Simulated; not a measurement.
# GaH₂ (doublet): PBE, r2SCAN, PBE0, B3LYP, r2SCANh over vertical spin and charge gaps and displaced geometries, aug-cc-pVDZ, part 2 of 3

Gaussian basis; aug-cc-pVDZ, all electrons in the functionals. Earlier steps stand in the parts before.

### Step 18. PBE0, charge 0, doublet

Contents of in.yaml:

```yaml
crystal:
  periodic: [false, false, false]
  atoms:
    - {symbol: Ga, position_ang: [0.000000, -0.022229, 0.000000]}
    - {symbol: H, position_ang: [0.000000, 0.768845, -1.383112]}
    - {symbol: H, position_ang: [0.000000, 0.768845, 1.383112]}
basis:
  gaussian: {orbitals: aug-cc-pVDZ}
magnetization: {spin_polarized: true, initial_magnetization: 1}
hamiltonian: {xc: {name: PBE0}}
output: {forces: true, orbitals: {seedname: orbitals}}
```

Started as:

```bash
$ dft run in.yaml --threads 1 --pin off --events-out ev --progress --plain --max-ram 2393MiB
```

The log of the run:

```text
Functional definition: PBE0
  name "PBE0"
  cite "Adamo & Barone, J. Chem. Phys. 110, 6158 (1999) doi:10.1063/1.478522"
  cite "Perdew, Burke & Ernzerhof, Phys. Rev. Lett. 77, 3865 (1996) doi:10.1103/PhysRevLett.77.3865"
  parent pbe
  parameter a = 0.25
  parameter kappa = 0.804
  parameter beta = 0.06672455060314922
  exchange = (1 - a)*pbe_x(kappa = kappa, mu = beta*pi^2/3) + a*exact_x
  correlation = pbe_c(beta = beta)
576 factors; integrals over basis functions are off by at most 4.2e-4 eV
mean field evaluation 1: about -52400.3383 eV, gradient 7.9e0 eV
mean field evaluation 2: about -52400.7781 eV, gradient 3.7e0 eV
mean field evaluation 4: about -52400.8906 eV, gradient 6.8e-1 eV
mean field evaluation 8: about -52400.8981 eV, gradient 3.5e-2 eV
mean field evaluation 16: about -52400.8982 eV, gradient 4.7e-6 eV
mean field -52400.89816245 eV, -1925.6974888657 hartree, gradient 4.1e-6 eV, S^2 0.752210; 0 other end points of the search recorded, 0 dependent functions left out
the calculation of the forces begins
reference -52400.89820016 eV, -1925.6974902513 hartree; 17, 16 occupied and 37, 38 virtual orbitals, 576 factors
Total energy: -52400.89820016 eV, -1925.6974902513 hartree
Atom 0 at     0.000000    -0.022229     0.000000 Å, force    -0.000000    -0.018504    -0.000000 eV/Å
Atom 1 at     0.000000     0.768845    -1.383112 Å, force    -0.000000     0.009252    -0.019196 eV/Å
Atom 2 at     0.000000     0.768845     1.383112 Å, force     0.000000     0.009252     0.019196 eV/Å
Dipole moment:     0.000000    -0.045821     0.000000 e Å
```

Wall time 2.1 s (1 thread of Arm Neoverse V1, shared host).

From the report: ⟨S²⟩ of the determinant 0.752 (pure doublet: 0.75).

### Step 19. PBE0, charge -1, singlet

in.yaml: that of step 18 with these lines changed.

```diff
@@ -8,4 +8,5 @@
   gaussian: {orbitals: aug-cc-pVDZ}
-magnetization: {spin_polarized: true, initial_magnetization: 1}
+total_charge: -1
+magnetization: {spin_polarized: true, initial_magnetization: 0}
 hamiltonian: {xc: {name: PBE0}}
-output: {forces: true, orbitals: {seedname: orbitals}}
+output: {orbitals: {seedname: orbitals}}
```

Same command.

The log of the run (excerpt; [...] marks lines left out):

```text
Functional definition: PBE0
  name "PBE0"
  cite "Adamo & Barone, J. Chem. Phys. 110, 6158 (1999) doi:10.1063/1.478522"
  cite "Perdew, Burke & Ernzerhof, Phys. Rev. Lett. 77, 3865 (1996) doi:10.1103/PhysRevLett.77.3865"
  parent pbe
[...]
576 factors; integrals over basis functions are off by at most 4.2e-4 eV
[...]
mean field -52401.58445689 eV, -1925.7227097209 hartree, gradient 2.1e-5 eV, S^2 0.288722; 7 other end points of the search recorded, 0 dependent functions left out
reference -52401.58449106 eV, -1925.7227109766 hartree; 17, 17 occupied and 37, 37 virtual orbitals, 576 factors
Total energy: -52401.58449106 eV, -1925.7227109766 hartree
```

It took 6.5 s on 1 thread of Arm Neoverse V1, shared host.

From the report: ⟨S²⟩ of the determinant 0.289 (pure singlet: 0.00).

From charge 0, doublet: -15.8 kcal/mol.

### Step 20. PBE0, charge -1, triplet

in.yaml: that of step 19 with these lines changed.

```diff
@@ -9,3 +9,3 @@
 total_charge: -1
-magnetization: {spin_polarized: true, initial_magnetization: 0}
+magnetization: {spin_polarized: true, initial_magnetization: 2}
 hamiltonian: {xc: {name: PBE0}}
```

Same command.

The log of the run (excerpt; [...] marks lines left out):

```text
Functional definition: PBE0
  name "PBE0"
  cite "Adamo & Barone, J. Chem. Phys. 110, 6158 (1999) doi:10.1063/1.478522"
  cite "Perdew, Burke & Ernzerhof, Phys. Rev. Lett. 77, 3865 (1996) doi:10.1103/PhysRevLett.77.3865"
  parent pbe
[...]
576 factors; integrals over basis functions are off by at most 4.2e-4 eV
[...]
mean field -52401.34322780 eV, -1925.7138447156 hartree, gradient 5.7e-5 eV, S^2 2.001856; 8 other end points of the search recorded, 0 dependent functions left out
reference -52401.34326450 eV, -1925.7138460642 hartree; 18, 16 occupied and 36, 38 virtual orbitals, 576 factors
Total energy: -52401.34326450 eV, -1925.7138460642 hartree
```

Wall time 8 s (1 thread of Arm Neoverse V1, shared host).

From the report: ⟨S²⟩ of the determinant 2.002 (pure triplet: 2.00).

From charge 0, doublet: -10.3 kcal/mol.

### Step 21. PBE0, charge 0, quartet

in.yaml: that of step 20 with these lines changed.

```diff
@@ -8,4 +8,3 @@
   gaussian: {orbitals: aug-cc-pVDZ}
-total_charge: -1
-magnetization: {spin_polarized: true, initial_magnetization: 2}
+magnetization: {spin_polarized: true, initial_magnetization: 3}
 hamiltonian: {xc: {name: PBE0}}
```

Launched as before.

The log of the run (excerpt; [...] marks lines left out):

```text
Functional definition: PBE0
  name "PBE0"
  cite "Adamo & Barone, J. Chem. Phys. 110, 6158 (1999) doi:10.1063/1.478522"
  cite "Perdew, Burke & Ernzerhof, Phys. Rev. Lett. 77, 3865 (1996) doi:10.1103/PhysRevLett.77.3865"
  parent pbe
[...]
576 factors; integrals over basis functions are off by at most 4.2e-4 eV
[...]
mean field -52396.56891863 eV, -1925.5383920895 hartree, gradient 1.6e-5 eV, S^2 3.760805; 0 other end points of the search recorded, 0 dependent functions left out
reference -52396.56897772 eV, -1925.5383942612 hartree; 18, 15 occupied and 36, 39 virtual orbitals, 576 factors
Total energy: -52396.56897772 eV, -1925.5383942612 hartree
```

Run time: 1.8 s. Hardware: 1 thread of Arm Neoverse V1, shared host.

From the report: ⟨S²⟩ of the determinant 3.761 (pure quartet: 3.75).

From charge 0, doublet: +99.8 kcal/mol.

The fields below are evaluated on a grid from the run's orbitals.

Frontier orbitals at PBE0/aug-cc-pVDZ (alpha spin), with the share of their density that lies nearest to each atom:

```
orbital  energy (eV)                           lies on
   HOMO        -4.30  Ga1 66 %; H2, H3 about 17 % each
   LUMO        -0.25  H2, H3 about 35 % each; Ga1 30 %
```

ELF in a plane through or near 3 of the atoms.

Values, 10 rows by 14 columns:
```
0.00 0.00 0.00 0.00 0.00 0.00 0.00 0.00 0.00 0.00 0.00 0.00 0.00 0.00
0.00 0.00 0.00 0.00 0.00 0.00 0.00 0.00 0.00 0.00 0.00 0.00 0.00 0.00
0.00 0.00 0.01 0.10 0.22 0.15 0.04 0.03 0.08 0.21 0.18 0.03 0.00 0.00
0.00 0.00 0.11 0.71 0.92 0.83 0.30 0.19 0.59 0.92 0.87 0.37 0.02 0.00
0.00 0.01 0.35 0.97 1.00 0.98 0.30 0.19 0.72 1.00 0.99 0.82 0.06 0.00
0.00 0.00 0.16 0.89 0.98 0.62 0.35 0.64 0.19 0.94 0.96 0.57 0.02 0.00
0.00 0.00 0.00 0.03 0.15 0.19 0.40 0.69 0.17 0.18 0.09 0.01 0.00 0.00
0.00 0.00 0.00 0.01 0.10 0.33 0.29 0.25 0.33 0.23 0.03 0.00 0.00 0.00
0.00 0.00 0.00 0.00 0.08 0.44 0.68 0.70 0.61 0.23 0.02 0.00 0.00 0.00
0.00 0.00 0.00 0.00 0.01 0.10 0.27 0.32 0.18 0.04 0.00 0.00 0.00 0.00
```
The map spans 8.0 Å across and 6.3 Å up, centred on the molecule. Atoms in the plane (x, y in Å): Ga1 (0.0, -0.5), H2 (-1.4, 0.3), H3 (1.4, 0.3).

On the surface of density 0.002 e/bohr³ the electrostatic potential runs from -0.60 V near Ga1 to 1.41 V near H2.

The spin density lies nearest to Ga1 47 %; H2, H3 about 27 % each.

### Step 22. PBE0, charge 1, singlet

in.yaml: that of step 21 with these lines changed.

```diff
@@ -8,4 +8,4 @@
   gaussian: {orbitals: aug-cc-pVDZ}
-magnetization: {spin_polarized: true, initial_magnetization: 3}
+total_charge: 1
 hamiltonian: {xc: {name: PBE0}}
-output: {orbitals: {seedname: orbitals}}
+output: {forces: true, orbitals: {seedname: orbitals}}
```

Launched as before.

The log of the run (excerpt; [...] marks lines left out):

```text
Functional definition: PBE0
  name "PBE0"
  cite "Adamo & Barone, J. Chem. Phys. 110, 6158 (1999) doi:10.1063/1.478522"
  cite "Perdew, Burke & Ernzerhof, Phys. Rev. Lett. 77, 3865 (1996) doi:10.1103/PhysRevLett.77.3865"
  parent pbe
[...]
576 factors; integrals over basis functions are off by at most 4.2e-4 eV
[...]
reference -52392.88059700 eV, -1925.4028487697 hartree; 16, 16 occupied and 38, 38 virtual orbitals, 576 factors
Total energy: -52392.88059700 eV, -1925.4028487697 hartree
Atom 0 at     0.000000    -0.022229     0.000000 Å, force    -0.000000     2.461477     0.000000 eV/Å
Atom 1 at     0.000000     0.768845    -1.383112 Å, force    -0.000000    -1.230739    -0.235353 eV/Å
Atom 2 at     0.000000     0.768845     1.383112 Å, force     0.000000    -1.230739     0.235353 eV/Å
Dipole moment:     0.000000    -0.226975     0.000000 e Å
```

Run time: 1.3 s. Hardware: 1 thread of Arm Neoverse V1, shared host.

From charge 0, doublet: +184.9 kcal/mol.

The fields below are evaluated on a grid from the run's orbitals.

Frontier orbitals at PBE0/aug-cc-pVDZ, with the share of their density that lies nearest to each atom:

```
orbital  energy (eV)                           lies on
   HOMO       -15.68  H2, H3 about 42 % each; Ga1 15 %
   LUMO       -10.35  Ga1 67 %; H2, H3 about 17 % each
```

ELF in a plane through or near 3 of the atoms.

Ten even steps from '0' (0.00) to '9' (1.00):
```
0000000000000000000000000000
0000000000000000000000000000
0000000000000000000000000000
0000000000000000000000000000
0000000233200000023320000000
0000014788730000378874100000
0000159999972002799998500000
0000389999994114899999830000
0001699999983113899999961000
0001699999951221699999971000
0001699999823663289999961000
0000499999615655269999940000
0000169998414664148999510000
0000026997421221248996200000
0000002687421111247862000000
0000000256421001246520000000
0000000012211001122100000000
0000000000000000000000000000
0000000000000000000000000000
0000000000000000000000000000
```
The map spans 8.0 Å across and 6.3 Å up, centred on the molecule. Atoms in the plane (x, y in Å): Ga1 (0.0, -0.5), H2 (-1.4, 0.3), H3 (1.4, 0.3).

On the surface of density 0.002 e/bohr³ the electrostatic potential runs from 5.42 to 11.23 V.

### Step 23. PBE0, charge 1, triplet

in.yaml: that of step 22 with these lines changed.

```diff
@@ -9,3 +9,4 @@
 total_charge: 1
+magnetization: {spin_polarized: true, initial_magnetization: 2}
 hamiltonian: {xc: {name: PBE0}}
-output: {forces: true, orbitals: {seedname: orbitals}}
+output: {orbitals: {seedname: orbitals}}
```

Launched as before.

The log of the run (excerpt; [...] marks lines left out):

```text
Functional definition: PBE0
  name "PBE0"
  cite "Adamo & Barone, J. Chem. Phys. 110, 6158 (1999) doi:10.1063/1.478522"
  cite "Perdew, Burke & Ernzerhof, Phys. Rev. Lett. 77, 3865 (1996) doi:10.1103/PhysRevLett.77.3865"
  parent pbe
[...]
576 factors; integrals over basis functions are off by at most 4.2e-4 eV
[...]
mean field -52390.06557913 eV, -1925.2993987710 hartree, gradient 1.5e-5 eV, S^2 2.017709; 0 other end points of the search recorded, 0 dependent functions left out
reference -52390.06560352 eV, -1925.2993996673 hartree; 17, 15 occupied and 37, 39 virtual orbitals, 576 factors
Total energy: -52390.06560352 eV, -1925.2993996673 hartree
```

Wall time 1.8 s (1 thread of Arm Neoverse V1, shared host).

From the report: ⟨S²⟩ of the determinant 2.018 (pure triplet: 2.00).

From charge 0, doublet: +249.8 kcal/mol.

### Step 24. PBE0, displaced geometry v1

Contents of in.yaml:

```yaml
crystal:
  periodic: [false, false, false]
  atoms:
    - {symbol: Ga, position_ang: [-0.000650, -0.022609, 0.000912]}
    - {symbol: H, position_ang: [-0.001484, 0.752322, -1.393353]}
    - {symbol: H, position_ang: [0.046480, 0.811632, 1.330258]}
basis:
  gaussian: {orbitals: aug-cc-pVDZ}
magnetization: {spin_polarized: true, initial_magnetization: 1}
hamiltonian: {xc: {name: PBE0}}
output: {orbitals: {seedname: orbitals}}
```

The command is unchanged.

The log of the run (excerpt; [...] marks lines left out):

```text
Functional definition: PBE0
  name "PBE0"
  cite "Adamo & Barone, J. Chem. Phys. 110, 6158 (1999) doi:10.1063/1.478522"
  cite "Perdew, Burke & Ernzerhof, Phys. Rev. Lett. 77, 3865 (1996) doi:10.1103/PhysRevLett.77.3865"
  parent pbe
[...]
576 factors; integrals over basis functions are off by at most 4.7e-4 eV
[...]
mean field -52400.89283993 eV, -1925.6972932666 hartree, gradient 1.9e-5 eV, S^2 0.752158; 0 other end points of the search recorded, 0 dependent functions left out
reference -52400.89287703 eV, -1925.6972946299 hartree; 17, 16 occupied and 37, 38 virtual orbitals, 576 factors
Total energy: -52400.89287703 eV, -1925.6972946299 hartree
```

Run time: 1.8 s. Hardware: 1 thread of Arm Neoverse V1, shared host.

From the report: ⟨S²⟩ of the determinant 0.752 (pure doublet: 0.75).

From charge 0, doublet: +0.1 kcal/mol.

### Step 25. PBE0, displaced geometry v2

Contents of in.yaml:

```yaml
crystal:
  periodic: [false, false, false]
  atoms:
    - {symbol: Ga, position_ang: [0.003556, -0.022009, -0.000211]}
    - {symbol: H, position_ang: [-0.161318, 0.777439, -1.371729]}
    - {symbol: H, position_ang: [-0.084697, 0.745015, 1.386315]}
basis:
  gaussian: {orbitals: aug-cc-pVDZ}
magnetization: {spin_polarized: true, initial_magnetization: 1}
hamiltonian: {xc: {name: PBE0}}
output: {orbitals: {seedname: orbitals}}
```

Same command.

The log of the run (excerpt; [...] marks lines left out):

```text
Functional definition: PBE0
  name "PBE0"
  cite "Adamo & Barone, J. Chem. Phys. 110, 6158 (1999) doi:10.1063/1.478522"
  cite "Perdew, Burke & Ernzerhof, Phys. Rev. Lett. 77, 3865 (1996) doi:10.1103/PhysRevLett.77.3865"
  parent pbe
[...]
576 factors; integrals over basis functions are off by at most 4.6e-4 eV
[...]
mean field -52400.89773608 eV, -1925.6974731968 hartree, gradient 6.0e-5 eV, S^2 0.752201; 0 other end points of the search recorded, 0 dependent functions left out
reference -52400.89777369 eV, -1925.6974745787 hartree; 17, 16 occupied and 37, 38 virtual orbitals, 576 factors
Total energy: -52400.89777369 eV, -1925.6974745787 hartree
```

Wall time 1.8 s (1 thread of Arm Neoverse V1, shared host).

From the report: ⟨S²⟩ of the determinant 0.752 (pure doublet: 0.75).

From charge 0, doublet: 0.0 kcal/mol.

### Step 26. B3LYP, charge 0, doublet

Contents of in.yaml:

```yaml
crystal:
  periodic: [false, false, false]
  atoms:
    - {symbol: Ga, position_ang: [0.000000, -0.022229, 0.000000]}
    - {symbol: H, position_ang: [0.000000, 0.768845, -1.383112]}
    - {symbol: H, position_ang: [0.000000, 0.768845, 1.383112]}
basis:
  gaussian: {orbitals: aug-cc-pVDZ}
magnetization: {spin_polarized: true, initial_magnetization: 1}
hamiltonian: {xc: {name: B3LYP}}
```

Launched as before.

The log of the run (excerpt; [...] marks lines left out):

```text
Functional definition: B3LYP
  name "B3LYP"
  cite "Stephens, Devlin, Chabalowski & Frisch, J. Phys. Chem. 98, 11623 (1994) doi:10.1021/j100096a001"
  cite "Becke, Phys. Rev. A 38, 3098 (1988) doi:10.1103/PhysRevA.38.3098"
  cite "Lee, Yang & Parr, Phys. Rev. B 37, 785 (1988) doi:10.1103/PhysRevB.37.785"
  cite "Vosko, Wilk & Nusair, Can. J. Phys. 58, 1200 (1980) doi:10.1139/p80-159"
[...]
576 factors; integrals over basis functions are off by at most 4.2e-4 eV
[...]
mean field -52409.38230480 eV, -1926.0092753461 hartree, gradient 3.2e-6 eV, S^2 0.752107; 0 other end points of the search recorded, 0 dependent functions left out
reference -52409.38253165 eV, -1926.0092836826 hartree; 17, 16 occupied and 37, 38 virtual orbitals, 576 factors
Total energy: -52409.38253165 eV, -1926.0092836826 hartree
```

It took 2 s on 1 thread of Arm Neoverse V1, shared host.

From the report: ⟨S²⟩ of the determinant 0.752 (pure doublet: 0.75).

### Step 27. B3LYP, charge -1, singlet

in.yaml: that of step 26 with these lines changed.

```diff
@@ -8,3 +8,4 @@
   gaussian: {orbitals: aug-cc-pVDZ}
-magnetization: {spin_polarized: true, initial_magnetization: 1}
+total_charge: -1
+magnetization: {spin_polarized: true, initial_magnetization: 0}
 hamiltonian: {xc: {name: B3LYP}}
```

Same command.

The log of the run (excerpt; [...] marks lines left out):

```text
Functional definition: B3LYP
  name "B3LYP"
  cite "Stephens, Devlin, Chabalowski & Frisch, J. Phys. Chem. 98, 11623 (1994) doi:10.1021/j100096a001"
  cite "Becke, Phys. Rev. A 38, 3098 (1988) doi:10.1103/PhysRevA.38.3098"
  cite "Lee, Yang & Parr, Phys. Rev. B 37, 785 (1988) doi:10.1103/PhysRevB.37.785"
  cite "Vosko, Wilk & Nusair, Can. J. Phys. 58, 1200 (1980) doi:10.1139/p80-159"
[...]
576 factors; integrals over basis functions are off by at most 4.2e-4 eV
[...]
mean field -52410.21485573 eV, -1926.0398710284 hartree, gradient 6.3e-6 eV, S^2 0.000000; 12 other end points of the search recorded, 0 dependent functions left out
reference -52410.21506513 eV, -1926.0398787237 hartree; 17, 17 occupied and 37, 37 virtual orbitals, 576 factors
Total energy: -52410.21506513 eV, -1926.0398787237 hartree
```

Wall time 13 s (1 thread of Arm Neoverse V1, shared host).

From the report: ⟨S²⟩ of the determinant 0.000 (pure singlet: 0.00).

From charge 0, doublet: -19.2 kcal/mol.

### Step 28. B3LYP, charge -1, triplet

in.yaml: that of step 27 with these lines changed.

```diff
@@ -9,3 +9,3 @@
 total_charge: -1
-magnetization: {spin_polarized: true, initial_magnetization: 0}
+magnetization: {spin_polarized: true, initial_magnetization: 2}
 hamiltonian: {xc: {name: B3LYP}}
```

Launched as before.

The log of the run (excerpt; [...] marks lines left out):

```text
Functional definition: B3LYP
  name "B3LYP"
  cite "Stephens, Devlin, Chabalowski & Frisch, J. Phys. Chem. 98, 11623 (1994) doi:10.1021/j100096a001"
  cite "Becke, Phys. Rev. A 38, 3098 (1988) doi:10.1103/PhysRevA.38.3098"
  cite "Lee, Yang & Parr, Phys. Rev. B 37, 785 (1988) doi:10.1103/PhysRevB.37.785"
  cite "Vosko, Wilk & Nusair, Can. J. Phys. 58, 1200 (1980) doi:10.1139/p80-159"
[...]
576 factors; integrals over basis functions are off by at most 4.2e-4 eV
[...]
mean field -52409.80380489 eV, -1926.0247651889 hartree, gradient 3.2e-5 eV, S^2 2.001330; 7 other end points of the search recorded, 0 dependent functions left out
reference -52409.80398316 eV, -1926.0247717401 hartree; 18, 16 occupied and 36, 38 virtual orbitals, 576 factors
Total energy: -52409.80398316 eV, -1926.0247717401 hartree
```

Run time: 9.5 s. Hardware: 1 thread of Arm Neoverse V1, shared host.

From the report: ⟨S²⟩ of the determinant 2.001 (pure triplet: 2.00).

From charge 0, doublet: -9.7 kcal/mol.

### Step 29. B3LYP, charge 0, quartet

in.yaml: that of step 28 with these lines changed.

```diff
@@ -8,4 +8,3 @@
   gaussian: {orbitals: aug-cc-pVDZ}
-total_charge: -1
-magnetization: {spin_polarized: true, initial_magnetization: 2}
+magnetization: {spin_polarized: true, initial_magnetization: 3}
 hamiltonian: {xc: {name: B3LYP}}
```

Same command.

The log of the run (excerpt; [...] marks lines left out):

```text
Functional definition: B3LYP
  name "B3LYP"
  cite "Stephens, Devlin, Chabalowski & Frisch, J. Phys. Chem. 98, 11623 (1994) doi:10.1021/j100096a001"
  cite "Becke, Phys. Rev. A 38, 3098 (1988) doi:10.1103/PhysRevA.38.3098"
  cite "Lee, Yang & Parr, Phys. Rev. B 37, 785 (1988) doi:10.1103/PhysRevB.37.785"
  cite "Vosko, Wilk & Nusair, Can. J. Phys. 58, 1200 (1980) doi:10.1139/p80-159"
[...]
576 factors; integrals over basis functions are off by at most 4.2e-4 eV
[...]
mean field -52404.91497339 eV, -1925.8451039448 hartree, gradient 8.7e-6 eV, S^2 3.759002; 0 other end points of the search recorded, 0 dependent functions left out
reference -52404.91523269 eV, -1925.8451134741 hartree; 18, 15 occupied and 36, 39 virtual orbitals, 576 factors
Total energy: -52404.91523269 eV, -1925.8451134741 hartree
```

It took 1.9 s on 1 thread of Arm Neoverse V1, shared host.

From the report: ⟨S²⟩ of the determinant 3.759 (pure quartet: 3.75).

From charge 0, doublet: +103.0 kcal/mol.

### Step 30. B3LYP, charge 1, singlet

in.yaml: that of step 29 with these lines changed.

```diff
@@ -8,3 +8,3 @@
   gaussian: {orbitals: aug-cc-pVDZ}
-magnetization: {spin_polarized: true, initial_magnetization: 3}
+total_charge: 1
 hamiltonian: {xc: {name: B3LYP}}
```

Same command.

The log of the run (excerpt; [...] marks lines left out):

```text
Functional definition: B3LYP
  name "B3LYP"
  cite "Stephens, Devlin, Chabalowski & Frisch, J. Phys. Chem. 98, 11623 (1994) doi:10.1021/j100096a001"
  cite "Becke, Phys. Rev. A 38, 3098 (1988) doi:10.1103/PhysRevA.38.3098"
  cite "Lee, Yang & Parr, Phys. Rev. B 37, 785 (1988) doi:10.1103/PhysRevB.37.785"
  cite "Vosko, Wilk & Nusair, Can. J. Phys. 58, 1200 (1980) doi:10.1139/p80-159"
[...]
576 factors; integrals over basis functions are off by at most 4.2e-4 eV
[...]
mean field -52401.30491008 eV, -1925.7124365651 hartree, gradient 1.1e-5 eV, S^2 0.000000; 0 other end points of the search recorded, 0 dependent functions left out
reference -52401.30510266 eV, -1925.7124436425 hartree; 16, 16 occupied and 38, 38 virtual orbitals, 576 factors
Total energy: -52401.30510266 eV, -1925.7124436425 hartree
```

Wall time 1.3 s (1 thread of Arm Neoverse V1, shared host).

From charge 0, doublet: +186.3 kcal/mol.

### Step 31. B3LYP, charge 1, triplet

in.yaml: that of step 30 with these lines changed.

```diff
@@ -9,2 +9,3 @@
 total_charge: 1
+magnetization: {spin_polarized: true, initial_magnetization: 2}
 hamiltonian: {xc: {name: B3LYP}}
```

Same command.

The log of the run (excerpt; [...] marks lines left out):

```text
Functional definition: B3LYP
  name "B3LYP"
  cite "Stephens, Devlin, Chabalowski & Frisch, J. Phys. Chem. 98, 11623 (1994) doi:10.1021/j100096a001"
  cite "Becke, Phys. Rev. A 38, 3098 (1988) doi:10.1103/PhysRevA.38.3098"
  cite "Lee, Yang & Parr, Phys. Rev. B 37, 785 (1988) doi:10.1103/PhysRevB.37.785"
  cite "Vosko, Wilk & Nusair, Can. J. Phys. 58, 1200 (1980) doi:10.1139/p80-159"
[...]
576 factors; integrals over basis functions are off by at most 4.2e-4 eV
[...]
mean field -52398.47812781 eV, -1925.6085542328 hartree, gradient 6.4e-5 eV, S^2 2.013709; 0 other end points of the search recorded, 0 dependent functions left out
reference -52398.47831299 eV, -1925.6085610380 hartree; 17, 15 occupied and 37, 39 virtual orbitals, 576 factors
Total energy: -52398.47831299 eV, -1925.6085610380 hartree
```

It took 2 s on 1 thread of Arm Neoverse V1, shared host.

From the report: ⟨S²⟩ of the determinant 2.014 (pure triplet: 2.00).

From charge 0, doublet: +251.5 kcal/mol.

(Part 2 of 3 ends here.)
